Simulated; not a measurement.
**Be: response to strain**

Be is deformed so: zz strain of -1 %. What stress and forces result, by LAPW, PAW and all-electron datasets made for the crystal?

Method: DFT PBE, scalar-relativistic.

## Step 1: Starting point

The structure is cubic, space group Im-3m (No. 229). Conventional cell: a = 2.506 Å, b = 2.506 Å, c = 2.506 Å, α = 90.00°, β = 90.00°, γ = 90.00°. Around Be (site symmetry m-3m) lie 8 Be at 2.17 Å.

Structure file:

```cif
data_structure
_symmetry_space_group_name_H-M 'P 1'
_symmetry_Int_Tables_number 1
_cell_length_a 2.1705
_cell_length_b 2.1705
_cell_length_c 2.1705
_cell_angle_alpha 109.471
_cell_angle_beta 109.471
_cell_angle_gamma 109.471
_cell_volume 7.87
loop_
_atom_site_label
_atom_site_type_symbol
_atom_site_fract_x
_atom_site_fract_y
_atom_site_fract_z
_atom_site_occupancy
Be1 Be 0.00000 0.00000 0.00000 1
```

## Step 2: After the deformation

Space group Im-3m before, I4/mmm after.

## Step 3: All-electron LAPW

The input, input.yaml:

```yaml
crystal:
  lattice:
    - [-1.2531209513, 1.2531209513, 1.2405897418]
    - [1.2531209513, -1.2531209513, 1.2405897418]
    - [1.2531209513, 1.2531209513, -1.2405897418]
  atoms:
    - { symbol: Be, position: [0.0, 0.0, 0.0] }
kpoints:
  mp_grid: { grid: [23, 23, 23] }
  band_path:
    path:
      - [0.0, 0.0, 0.0]
      - [0.0, 0.0, 0.5]
      - [-0.5, 0.5, 0.5]
      - [0.0, 0.0, 0.0]
      - [0.495025, 0.495025, -0.495025]
      - [-0.495025, 0.504975, 0.495025]
      - [-0.5, 0.5, 0.5]
      - [0.0, 0.0, 0.5]
      - [0.25, 0.25, 0.25]
    npoints: 5
scf:
  occupations: { method: fermi_dirac, width: 0.03 }
hamiltonian:
  xc: pbe
  pseudopotentials: { kind: all_electron, lapw: { basis_error: 0.00025 } }
output:
  forces: true
  stress: true
  eigenvalues: true
```

Command:

```sh
> dft run input.yaml --threads 1 --pin off --max-ram 3072MiB --backend cpu --events-out ev --progress --plain --runs-dir out
```

Standard output, cut to the lines that bear on the results:

```text
LAPW: plane waves up to 7.204 Å⁻¹, error target 2.5e-4 eV per atom; small_component_spin mean_spin; Be in spheres of 1.082 Å, 4 of its electrons in bands, Dirac shells []
[...]
Pseudopotentials: kind: all_electron
Pseudopotential: Be, LAPW, valence charge 4, Koelling and Harmon's equation, gaussian nucleus
Functional definition: PBE
[...]
Crystal: 1 atoms, lattice volume = 7.792 Å³
Basis set: ecut = 197.73474818104 eV, 55 PW (Γ), exchange–correlation at level 2
Bands: 6, of which v1, the nominal top of the filled ones, is band 2 counted from 1 (1 counted from 0)
Symmetry: 16 space group operations
Space group: I4/mmm (ITA 139), of the structure as read, at distance tolerance 2.0e-5 Å
k-points: 936 of 12167
[...]
SCF iter   1: F=—  HF=-401.816199 eV  |F-HF|=—  |Δ(HF+E_count)|=         —  Δρ=3.70e-3  dr2=4.83e-4  ethr=1.20e-5  ⟨swp⟩=4.0  Hψ=52605  notcnv=0
[...]
SCF iter   4: F=-401.810958 eV  HF=-401.810958 eV  |F-HF|=7.95e-9  |Δ(HF+E_count)|=   4.93e-6  Δρ=9.81e-6  dr2=3.41e-9  ethr=2.64e-8  ⟨swp⟩=2.0  Hψ=15653  notcnv=0
[...]
NSCF: frozen V_eff on 41 k-points
SCF converged after 4 iterations
Free energy (F): -401.810958 eV
[...]
E sigma→0 (E₀):  -401.810663 eV
Entropy (-TS):   -0.000590 eV (-0.590 meV/atom)
Fermi energy:    9.647237 eV
[...]
--- Forces (eV/Å), atoms counted from 1 ---
  atom   1  Be     0.00000000     0.00000000    -0.00000000
[...]
--- Stress (GPa, compression-positive) ---
        0.486466       0.000000       0.000000
        0.000000       0.486466       0.000000
        0.000000       0.000000       0.090606
  P = ⅓ Tr σ = 0.3545 GPa (3.545 kbar)
--- Band table (eV; the first three rows and the last of 936) ---
  k-point 0: bands = ["-91.3493", "-2.6690", "29.0959", "29.0959", "29.1847", "40.2261"]
[...]
```

It took 16 s on 1 thread of Arm Neoverse V1, shared host; peak memory 0.36 GiB.

Result: pressure 0.35 GPa; no gap.

## Step 4: PAW with frozen cores

The input, input.yaml:

```yaml
crystal:
  lattice:
    - [-1.2531209513, 1.2531209513, 1.2405897418]
    - [1.2531209513, -1.2531209513, 1.2405897418]
    - [1.2531209513, 1.2531209513, -1.2405897418]
  atoms:
    - { symbol: Be, position: [0.0, 0.0, 0.0] }
kpoints:
  mp_grid: { grid: [23, 23, 23] }
scf:
  occupations: { method: fermi_dirac, width: 0.03 }
hamiltonian:
  xc: pbe
  pseudopotentials: { kind: paw }
output:
  forces: true
  stress: true
  eigenvalues: true
  efg: { contact_densities: true }
```

Command:

```sh
> dft run input.yaml --threads 1 --pin off --max-ram 3072MiB --backend cpu --events-out ev --progress --plain --runs-dir out
```

Standard output, cut to the lines that bear on the results:

```text
[...]
Pseudopotentials: kind: paw
Pseudopotential: Be, paw, valence charge 2, recommended cutoff 420 eV (normal)
Functional definition: PBE
[...]
Crystal: 1 atoms, lattice volume = 7.792 Å³
Basis set: ecut = 420 eV, 141 PW (Γ), exchange–correlation on 30×30×30 points (8 copies of the dense FFT grid, shifted against one another)
Bands: 5, of which v1, the nominal top of the filled ones, is band 1 counted from 1 (0 counted from 0)
Symmetry: 16 space group operations
Space group: I4/mmm (ITA 139), of the structure as read, at distance tolerance 2.0e-5 Å
k-points: 936 of 12167
[...]
SCF iter   1: F=—  HF=-92.662494 eV  |F-HF|=—  |Δ(HF+E_count)|=         —  Δρ=5.55e-4  dr2=9.70e-6  ethr=1.77e-3  ⟨swp⟩=4.4  Hψ=44270  notcnv=0
[...]
SCF iter   6: F=-92.662511 eV  HF=-92.662511 eV  |F-HF|=9.95e-14  |Δ(HF+E_count)|=  5.54e-13  Δρ=3.43e-8  dr2=3.54e-14  ethr=1.00e-12  ⟨swp⟩=1.0  Hψ=11456  notcnv=0
[...]
SCF converged after 6 iterations
Free energy (F): -92.662511 eV
[...]
E sigma→0 (E₀):  -92.662216 eV
Entropy (-TS):   -0.000590 eV (-0.590 meV/atom)
Fermi energy:    9.148765 eV
[...]
--- Forces (eV/Å), atoms counted from 1 ---
  atom   1  Be     0.00000000     0.00000000    -0.00000000
[...]
--- Stress (GPa, compression-positive) ---
        0.519587      -0.000000       0.000000
       -0.000000       0.519587       0.000000
       -0.000000      -0.000000       0.119721
  P = ⅓ Tr σ = 0.3863 GPa (3.863 kbar)
--- PAW observables at the nuclei: V_zz in 10²¹ V/m², potentials from the cell's mean, atoms counted from 1 ---
  atom   1  Be V_zz =    -0.004459   η = 0.0000   by run symmetry: allowed
            electrostatic potential = -242.667120 V   contact ρ = 238.368513 e/Å³
--- Band table (eV; the first three rows and the last of 936) ---
  k-point 0: bands = ["-3.1673", "28.5980", "28.5980", "28.6866", "39.6874"]
[...]
```

Wall time 3.8 s (1 thread of Arm Neoverse V1, shared host); peak memory 0.33 GiB.

Read from it: pressure 0.39 GPa; no gap.

## Step 5: Datasets made for this crystal

input.yaml: that of step 4 with these lines changed.

```diff
@@ -13,3 +13,3 @@
   xc: pbe
-  pseudopotentials: { kind: paw }
+  pseudopotentials: { kind: all_electron, datasets: crystal }
 output:
```

Command:

```sh
> dft run input.yaml --threads 1 --pin off --max-ram 3072MiB --backend cpu --events-out ev --progress --plain --runs-dir out
```

Standard output, cut to the lines that bear on the results:

```text
[...]
Pseudopotentials: kind: all_electron
Pseudopotential: Be, paw, valence charge 2, recommended cutoff 240 eV (normal), Koelling and Harmon's equation, gaussian nucleus
Functional definition: PBE
[...]
Crystal: 1 atoms, lattice volume = 7.792 Å³
Basis set: ecut = 240 eV, 71 PW (Γ), exchange–correlation on 24×24×24 points (8 copies of the dense FFT grid, shifted against one another)
Bands: 5, of which v1, the nominal top of the filled ones, is band 1 counted from 1 (0 counted from 0)
Symmetry: 16 space group operations
Space group: I4/mmm (ITA 139), of the structure as read, at distance tolerance 2.0e-5 Å
k-points: 936 of 12167
[...]
SCF iter   1: F=—  HF=-401.660166 eV  |F-HF|=—  |Δ(HF+E_count)|=         —  Δρ=2.01e-2  dr2=8.73e-3  ethr=4.46e-4  ⟨swp⟩=2.9  Hψ=29977  notcnv=0
[...]
Past the cutoffs: a stress includes 0.0002 GPa for waves and charges beyond them, in addition to the slope of what the spheres take
In the spheres:  the bands' charges fall short by 1.9e-7 e at most (sound up to 1e-3)
Fermi energy:    9.647198 eV
[...]
  The terms above E_closure are by the made datasets' own strengths, without shells solved beside the bands.
--- Forces (eV/Å), atoms counted from 1 ---
  atom   1  Be     0.00000000     0.00000000     0.00000000
[...]
--- Stress (GPa, compression-positive) ---
        0.484903       0.000000      -0.000000
        0.000000       0.484903      -0.000000
        0.000000       0.000000       0.088284
  P = ⅓ Tr σ = 0.3527 GPa (3.527 kbar)
--- PAW observables at the nuclei: V_zz in 10²¹ V/m², potentials from the cell's mean, atoms counted from 1 ---
  atom   1  Be V_zz =    -0.004585   η = 0.0000   by run symmetry: allowed
            electrostatic potential = -242.680986 V   contact ρ = 238.401188 e/Å³
--- Band table (eV; the first three rows and the last of 936) ---
  k-point 0: bands = ["-2.6690", "29.0959", "29.0959"]
[...]
```

Wall time 11 s (1 thread of Arm Neoverse V1, shared host); peak memory 0.35 GiB.

This run gives: pressure 0.35 GPa; no gap.

## Step 6: Stress and forces compared

Stress (GPa, compression positive):

```
          method    xx    yy    zz    yz    xz    xy
            LAPW  0.49  0.49  0.09  0.00  0.00  0.00
             PAW  0.52  0.52  0.12  0.00  0.00  0.00
crystal datasets  0.48  0.48  0.09  0.00  0.00  0.00
```

| method | pressure (GPa) | Vzz Be (10²¹ V/m²) | SCF cycles, all passes |
| --- | --- | --- | --- |
| LAPW | 0.35 | – | 4 |
| PAW | 0.39 | 0.00 | 6 |
| crystal datasets | 0.35 | 0.00 | 5 |

## Step 7: Summary of results

| quantity | value |
| --- | --- |
| pressure | LAPW 0.35, PAW 0.39, crystal datasets 0.35 GPa |
| largest shear or deviatoric stress (LAPW) | 0.26 GPa |

The largest part of the stress beyond the pressure is 0.26 GPa in size, in the zz component. No run of the undeformed cell stands beside it, so the pressure holds what the given cell had before the change. PAW: stress within 0.03 GPa of LAPW. Crystal datasets: stress within 0.01 GPa of LAPW.
